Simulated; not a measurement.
# SiO2: substituted relatives

The structure type of SiO2 is kept and its elements are changed: O → Te. Wanted are volume, gap and formation energy of each.

Method: DFT PBE, scalar-relativistic, plane waves, PAW.

2 further runs of the same task are left out: 2 set aside as unsound or not needed. Runs told in other sessions of the task aren't counted.

### Step 1. The starting structure

The structure is orthorhombic, space group Fddd (No. 70). The conventional cell has a = 4.759 Å, b = 9.522 Å, c = 14.855 Å, α = 90.00°, β = 90.00°, γ = 90.00°. Si (site symmetry 2) has 4 O at 1.62 to 1.63 Å in its first shell of neighbours. O (site symmetry -1) has 2 Si at 1.62 Å in its first shell of neighbours. Around O (site symmetry 2) lie 2 Si at 1.63 Å.

As a file:

```
CELL_PARAMETERS angstrom
0.00000 4.76097 7.42762
2.37936 0.00000 7.42762
2.37936 4.76097 0.00000
ATOMIC_POSITIONS crystal
Si 0.56316 0.56316 0.93684
Si 0.31316 0.31316 0.68684
Si 0.68684 0.68684 0.31316
Si 0.93684 0.93684 0.56316
O 0.62500 0.12500 0.62500
O 0.62500 0.62500 0.12500
O 0.62500 0.62500 0.62500
O 0.12500 0.62500 0.62500
O 0.18621 0.81379 0.18621
O 0.81379 0.18621 0.81379
O 0.43621 0.06379 0.43621
O 0.06379 0.43621 0.06379
```

It goes back to an entry of the Materials Project, which need not be the stable form.

This cell was relaxed beforehand with the same method: volume 14.02 Å³/atom, gap on the mesh 5.60 eV.

### Step 2. Seeking the band edges

input.yaml reads:

```yaml
crystal:
  lattice:
    - [0.0, 4.7609660487, 7.4276238211]
    - [2.3793611772, 0.0, 7.4276238211]
    - [2.3793611772, 4.7609660487, 0.0]
  atoms:
    - { symbol: Si, position: [0.5631578757, 0.5631578757, 0.9368421243] }
    - { symbol: Si, position: [0.3131578757, 0.3131578757, 0.6868421243] }
    - { symbol: Si, position: [0.6868421243, 0.6868421243, 0.3131578757] }
    - { symbol: Si, position: [0.9368421243, 0.9368421243, 0.5631578757] }
    - { symbol: O, position: [0.625, 0.125, 0.625] }
    - { symbol: O, position: [0.625, 0.625, 0.125] }
    - { symbol: O, position: [0.625, 0.625, 0.625] }
    - { symbol: O, position: [0.125, 0.625, 0.625] }
    - { symbol: O, position: [0.1862134379, 0.8137865621, 0.1862134379] }
    - { symbol: O, position: [0.8137865621, 0.1862134379, 0.8137865621] }
    - { symbol: O, position: [0.4362134379, 0.0637865621, 0.4362134379] }
    - { symbol: O, position: [0.0637865621, 0.4362134379, 0.0637865621] }
basis:
  ecutwfc: 420
kpoints:
  mp_grid: { grid: [6, 6, 6] }
  band_path: { path: [VBM, CBM], npoints: 2 }
hamiltonian:
  xc: pbe
scf:
  occupations: { method: gaussian, width: 0.02 }
output:
  forces: true
  stress: true
  eigenvalues: true
checkpoint:
  read: start.run
  write: ck
  compress: false
  write_wavefunctions: false
  write_every: 100000
```

Command:

```
dft run input.yaml --threads 2 --pin off --max-ram 5120MiB --backend cpu --events-out ev --progress --plain --runs-dir out
```

What it wrote, cut to the lines that bear on the results:

```text
[...]
SCF converged after 3 iterations
Free energy (F): -7096.199170 eV
[...]
E sigma→0 (E₀):  -7096.199170 eV
Fermi energy:    4.387680 eV
[...]
--- Forces (eV/Å), atoms counted from 1 ---
  atom   1  Si     0.00000000     0.00000000    -0.00017556
  atom   2  Si     0.00000000     0.00000000    -0.00017556
  atom   3  Si     0.00000000    -0.00000000     0.00017556
  atom   4  Si     0.00000000     0.00000000     0.00017556
  atom   5  O      0.00000000     0.00000000    -0.00000000
  atom   6  O      0.00000000     0.00000000    -0.00000000
  atom   7  O      0.00000000    -0.00000000     0.00000000
  atom   8  O      0.00000000     0.00000000    -0.00000000
[...]
--- Stress (GPa, compression-positive) ---
        0.014149       0.000000       0.000000
        0.000000       0.009774       0.000000
        0.000000       0.000000       0.011962
  P = ⅓ Tr σ = 0.0120 GPa (0.120 kbar)
--- Band table (eV; the first three rows and the last of 46) ---
[...]
```

Run time: 28 s. Hardware: 2 threads of Arm Neoverse V1, shared host; peak memory 0.59 GiB.

start.run is the saved state of the run that this one goes on from.

The edges found: valence top at (0.000, 0.000, 0.000), conduction bottom at (0.000, 0.000, 0.000), gap 5.598 eV.

### Step 3. The substitution O → Te

SiTe2 starts from the relaxed positions of SiO2, with all lengths scaled by 1.348, a guess from tabulated radii.

### Step 4. Probe: one point at the start (SiTe2)

input.yaml reads:

```yaml
crystal:
  lattice:
    - [0.0, 6.4189939878, 10.0143273788]
    - [3.2079844584, 0.0, 10.0143273788]
    - [3.2079844584, 6.4189939878, 0.0]
  atoms:
    - { symbol: Si, position: [0.5631578757, 0.5631578757, 0.9368421243] }
    - { symbol: Si, position: [0.3131578757, 0.3131578757, 0.6868421243] }
    - { symbol: Si, position: [0.6868421243, 0.6868421243, 0.3131578757] }
    - { symbol: Si, position: [0.9368421243, 0.9368421243, 0.5631578757] }
    - { symbol: Te, position: [0.625, 0.125, 0.625] }
    - { symbol: Te, position: [0.625, 0.625, 0.125] }
    - { symbol: Te, position: [0.625, 0.625, 0.625] }
    - { symbol: Te, position: [0.125, 0.625, 0.625] }
    - { symbol: Te, position: [0.1862134379, 0.8137865621, 0.1862134379] }
    - { symbol: Te, position: [0.8137865621, 0.1862134379, 0.8137865621] }
    - { symbol: Te, position: [0.4362134379, 0.0637865621, 0.4362134379] }
    - { symbol: Te, position: [0.0637865621, 0.4362134379, 0.0637865621] }
basis:
  ecutwfc: 420
kpoints:
  mp_grid: { grid: [4, 4, 4] }
hamiltonian:
  xc: pbe
scf:
  occupations: { method: gaussian, width: 0.1 }
output:
  forces: true
  stress: true
  eigenvalues: true
```

Command:

```
dft run input.yaml --threads 2 --pin off --max-ram 5120MiB --backend cpu --events-out ev --progress --plain --runs-dir out
```

What it wrote:

```text
Warning: RAYON_NUM_THREADS=2 ignored (pool sized by the plan → 2); use --threads N
Engine: dft, aarch64-unknown-linux-gnu
Pseudopotentials: kind: paw
Pseudopotential: Si, paw, valence charge 4, recommended cutoff 420 eV (normal), Si.paw
Pseudopotential: Te, paw, valence charge 16, recommended cutoff 420 eV (normal), Te.paw
Functional definition: PBE
  parameter kappa = 0.804
  parameter beta = 0.06672455060314922
  exchange = pbe_x(kappa = kappa, mu = beta*pi^2/3)
  correlation = pbe_c(beta = beta)
Crystal: 12 atoms, lattice volume = 412.431 Å³
Basis set: ecut = 420 eV, 8079 PW (Γ), exchange–correlation on 160×144×96 points (8 copies of the dense FFT grid, shifted against one another)
Bands: 87, of which v1, the nominal top of the filled ones, is band 72 counted from 1 (71 counted from 0)
Symmetry: 8 space group operations
Space group: Fddd (ITA 70), of the structure as read, at distance tolerance 7.4e-5 Å
k-points: 18 of 64
Non-local potential: Si, projectors of the file, l = 0: 2, l = 1: 2, l = 2: 2
Non-local potential: Te, projectors of the file, l = 0: 2, l = 1: 2, l = 2: 2, l = 3: 2
PAW form: soft (Blöchl's): semilocal exchange-correlation on the pseudo side does not see the compensation charge
PAW one-centre angular grid: Si, 110 points (default); XC on 64 Gauss nodes
PAW one-centre angular grid: Te, 590 points (default); XC on 64 Gauss nodes
Initial density: superposition of atomic densities (neutral atoms: chi_scale 0, normalization atom), corrected by the library's trained network
Initial wavefunctions: pseudopotential atomic-orbital guess
Functional: x = pbe(κ = 0.804, μ = 0.2195149727645171), c = pbe(β = 0.06672455060314922)
SCF iter   1: F=—  HF=-58364.382907 eV  |F-HF|=—  |Δ(HF+E_count)|=         —  Δρ=3.21e-3  dr2=8.07e-2  ethr=1.77e-3  ⟨swp⟩=8.1  Hψ=7146  notcnv=0  defer=25
preconditioner: auto → LDOS  [metal: Δε(μ)=0.064 eV  Ē_g=9.429 eV  σ=0.100 eV  W_gap=0.32  n_scr=84 (ndim 8)  ℏωp=14.6 eV  f_vac=0.228  D(μ)=1.65/eV (n_scr^D=2)  β→1.0]
SCF iter   2: F=—  HF=-58364.397122 eV  |F-HF|=—  |Δ(HF+E_count)|=   1.42e-2  Δρ=2.02e-3  dr2=4.35e-2  ethr=5.60e-5  ⟨swp⟩=3.2  Hψ=3795  notcnv=0  defer=163
SCF iter   3: F=—  HF=-58364.384063 eV  |F-HF|=—  |Δ(HF+E_count)|=   1.31e-2  Δρ=4.67e-4  dr2=1.84e-3  ethr=3.02e-5  ⟨swp⟩=3.0  Hψ=2793  notcnv=0  defer=163
SCF iter   4: F=—  HF=-58364.383741 eV  |F-HF|=—  |Δ(HF+E_count)|=   3.22e-4  Δρ=1.44e-4  dr2=1.31e-4  ethr=1.28e-6  ⟨swp⟩=2.0  Hψ=2629  notcnv=0  defer=163
SCF iter   5: F=—  HF=-58364.383738 eV  |F-HF|=—  |Δ(HF+E_count)|=   3.46e-6  Δρ=2.63e-5  dr2=3.21e-6  ethr=9.07e-8  ⟨swp⟩=2.0  Hψ=2629  notcnv=0  defer=163
SCF iter   6: F=—  HF=-58364.383734 eV  |F-HF|=—  |Δ(HF+E_count)|=   3.90e-6  Δρ=6.29e-6  dr2=1.75e-7  ethr=2.23e-9  ⟨swp⟩=2.0  Hψ=2033  notcnv=0  defer=146
SCF iter   7: F=-58364.383734 eV  HF=-58364.383734 eV  |F-HF|=4.26e-9  |Δ(HF+E_count)|=   1.89e-7  Δρ=1.21e-6  dr2=6.70e-9  ethr=6.94e-11  ⟨swp⟩=13.3  Hψ=7909  notcnv=0
SCF 1 converged in 7 iterations: F = -58364.383734 eV  dr2 = 6.70e-9
SCF converged after 7 iterations
Free energy (F): -58364.383734 eV
Harris-Foulkes:  -58364.383734 eV  (|F-HF|=4.26e-9)
Internal energy: -58364.373037 eV  (E = F + TS)
E sigma→0 (E₀):  -58364.378386 eV
Entropy (-TS):   -0.010697 eV (-0.891 meV/atom)
Fermi energy:    5.892306 eV
--- Per-component energies (eV) ---
  E_band       = -2474.247670
  E_kinetic    = 1678.366519
  E_local      = -14713.080943  (includes V_loc(G=0)·N_el)
  E_nonlocal   = -2361.271435
  E_hartree    = 8516.218014
  E_xc         = -1240.333472
  E_vxc        = -1052.990023  (∫ρ·V_xc dr)
  E_paw        = -39356.708738  (= ΣΔE_a)
  E_vpaw       = -3057.711351  (= ΣTr[D̂ρ^β])
  E_aug_tail   = -0.001534  (compensation charges beyond the density's cutoff)
  E_ewald      = -10887.561450
  E_smearing   = -0.010697  (= −TS)
  E_closure    = -0.000000  (closes the sum)
  Σ components = -58364.383734   (vs F -58364.383734, Δ=0.00e0)
--- Forces (eV/Å), atoms counted from 1 ---
  atom   1  Si     0.00000000     0.00000000    -0.53599753
  atom   2  Si     0.00000000     0.00000000    -0.53599753
  atom   3  Si    -0.00000000    -0.00000000     0.53599753
  atom   4  Si    -0.00000000    -0.00000000     0.53599753
  atom   5  Te     0.00000000    -0.00000000    -0.00000000
  atom   6  Te     0.00000000     0.00000000    -0.00000000
  atom   7  Te     0.00000000     0.00000000     0.00000000
  atom   8  Te     0.00000000     0.00000000    -0.00000000
  atom   9  Te    -0.00000000    -5.68567814    -0.00000000
  atom  10  Te     0.00000000     5.68567814    -0.00000000
  atom  11  Te    -0.00000000    -5.68567814     0.00000000
  atom  12  Te     0.00000000     5.68567814     0.00000000
  max |Σ_I F_I| component: 8.88e-16 eV/Å
--- Stress (GPa, compression-positive) ---
       24.485767       0.000000      -0.000000
        0.000000      30.365760       0.000000
       -0.000000       0.000000      25.082044
  P = ⅓ Tr σ = 26.6445 GPa (266.445 kbar)
--- Band table (eV; the first three rows and the last of 18) ---
  k-point 0: bands = ["-31.1516", "-31.1507", "-31.1346", "-31.1346", "-30.9726", "-30.9718", "-30.9687", "-30.9662", "-30.9398", "-30.9381", "-30.9306", "-30.9279", "-30.9137", "-30.9096", "-30.9090", "-30.9077", "-30.8972", "-30.8924", "-30.8893", "-30.8869", "-30.7919", "-30.7918", "-30.7826", "-30.7822", "-30.6876", "-30.6875", "-30.6871", "-30.6870", "-30.6855", "-30.6854", "-30.6852", "-30.6852", "-30.6352", "-30.6351", "-30.6322", "-30.6322", "-30.6321", "-30.6321", "-30.6315", "-30.6313", "-8.9924", "-8.1837", "-8.0927", "-5.9657", "-5.9025", "-5.8492", "-5.8109", "-5.8017", "-5.7096", "-2.6532", "-2.1175", "-0.6114", "-0.5954", "-0.2160", "0.1140", "0.2108", "2.1362", "2.3347", "2.7980", "2.8732", "2.8818", "2.9115", "3.2145", "4.1106", "4.4223", "4.6687", "4.6799", "4.7248", "4.9165", "5.2385", "5.3932", "5.9319", "6.0221", "6.9008", "7.0934", "7.5544", "8.2654", "9.2728", "9.3477", "9.4738", "10.0232", "10.3528", "10.3851", "10.5333", "10.5607", "10.9252", "11.5275"]
  k-point 1: bands = ["-31.1512", "-31.1487", "-31.1370", "-31.1346", "-30.9717", "-30.9715", "-30.9689", "-30.9677", "-30.9390", "-30.9373", "-30.9306", "-30.9290", "-30.9130", "-30.9100", "-30.9096", "-30.9081", "-30.8955", "-30.8921", "-30.8899", "-30.8881", "-30.7904", "-30.7904", "-30.7839", "-30.7835", "-30.6876", "-30.6872", "-30.6870", "-30.6868", "-30.6857", "-30.6855", "-30.6855", "-30.6852", "-30.6348", "-30.6347", "-30.6327", "-30.6327", "-30.6320", "-30.6319", "-30.6313", "-30.6313", "-8.8222", "-8.2787", "-7.9534", "-6.9965", "-5.9382", "-5.9020", "-5.8858", "-5.8308", "-4.3975", "-2.9225", "-2.0612", "-0.7504", "-0.3278", "-0.1841", "-0.0208", "0.2143", "2.1087", "2.3822", "2.5282", "2.8317", "3.0502", "3.3586", "3.6300", "3.7624", "4.0505", "4.2787", "4.5454", "4.7486", "4.9263", "5.2462", "5.2676", "5.7273", "6.3042", "7.0732", "7.4197", "7.6951", "8.3785", "8.9423", "9.3515", "9.4705", "9.7473", "10.0824", "10.3832", "10.7370", "10.8535", "11.0260", "11.4067"]
  k-point 2: bands = ["-31.1512", "-31.1428", "-31.1428", "-31.1346", "-30.9708", "-30.9701", "-30.9700", "-30.9691", "-30.9391", "-30.9336", "-30.9335", "-30.9292", "-30.9120", "-30.9107", "-30.9104", "-30.9084", "-30.8931", "-30.8915", "-30.8912", "-30.8898", "-30.7871", "-30.7870", "-30.7870", "-30.7869", "-30.6876", "-30.6870", "-30.6865", "-30.6865", "-30.6862", "-30.6862", "-30.6855", "-30.6852", "-30.6339", "-30.6338", "-30.6338", "-30.6337", "-30.6316", "-30.6315", "-30.6315", "-30.6315", "-8.5613", "-8.1387", "-8.1336", "-7.5187", "-5.9614", "-5.9231", "-5.8949", "-5.8567", "-3.7458", "-2.5827", "-2.5017", "-1.0311", "-0.5379", "-0.0392", "0.2851", "0.3172", "2.2177", "2.2678", "2.4621", "2.7794", "3.1810", "3.4527", "3.4703", "3.7819", "3.9263", "4.1729", "4.2962", "4.8827", "4.8977", "5.2177", "5.5098", "5.5691", "6.2609", "6.7574", "7.7067", "8.0013", "8.7492", "8.9384", "9.0111", "9.5101", "9.6462", "9.8863", "10.2236", "10.8566", "10.8579", "11.0516", "11.0893"]
  k-point 17: bands = ["-31.1512", "-31.1512", "-31.1346", "-31.1346", "-30.9723", "-30.9723", "-30.9675", "-30.9675", "-30.9389", "-30.9389", "-30.9292", "-30.9292", "-30.9117", "-30.9117", "-30.9087", "-30.9087", "-30.8945", "-30.8945", "-30.8881", "-30.8881", "-30.7919", "-30.7919", "-30.7824", "-30.7824", "-30.6876", "-30.6876", "-30.6870", "-30.6870", "-30.6855", "-30.6855", "-30.6852", "-30.6852", "-30.6352", "-30.6352", "-30.6321", "-30.6321", "-30.6321", "-30.6321", "-30.6314", "-30.6314", "-8.7763", "-8.7763", "-7.1143", "-7.1143", "-5.9349", "-5.9349", "-5.8299", "-5.8299", "-4.1399", "-4.1399", "-0.8698", "-0.8698", "-0.4957", "-0.4957", "-0.0127", "-0.0127", "2.2418", "2.2418", "2.8517", "2.8517", "3.4404", "3.4404", "3.5025", "3.5025", "4.0662", "4.0662", "4.5546", "4.5546", "5.0319", "5.0319", "5.8444", "5.8444", "6.2544", "6.2544", "8.2387", "8.2387", "8.3121", "8.3121", "9.2860", "9.2860", "10.1508", "10.1508", "10.4534", "10.4534", "11.3223", "11.3223", "11.4707"]
```

Wall time 28 s (2 threads of Arm Neoverse V1, shared host); peak memory 1.1 GiB.

The probe gives pressure 26.6 GPa, largest force 5.69 eV/Å, gap on this mesh none (metal). With stress or forces this large, a rough relaxation on a coarse mesh goes ahead of the careful one.

(Continued in part 2 of 4.)
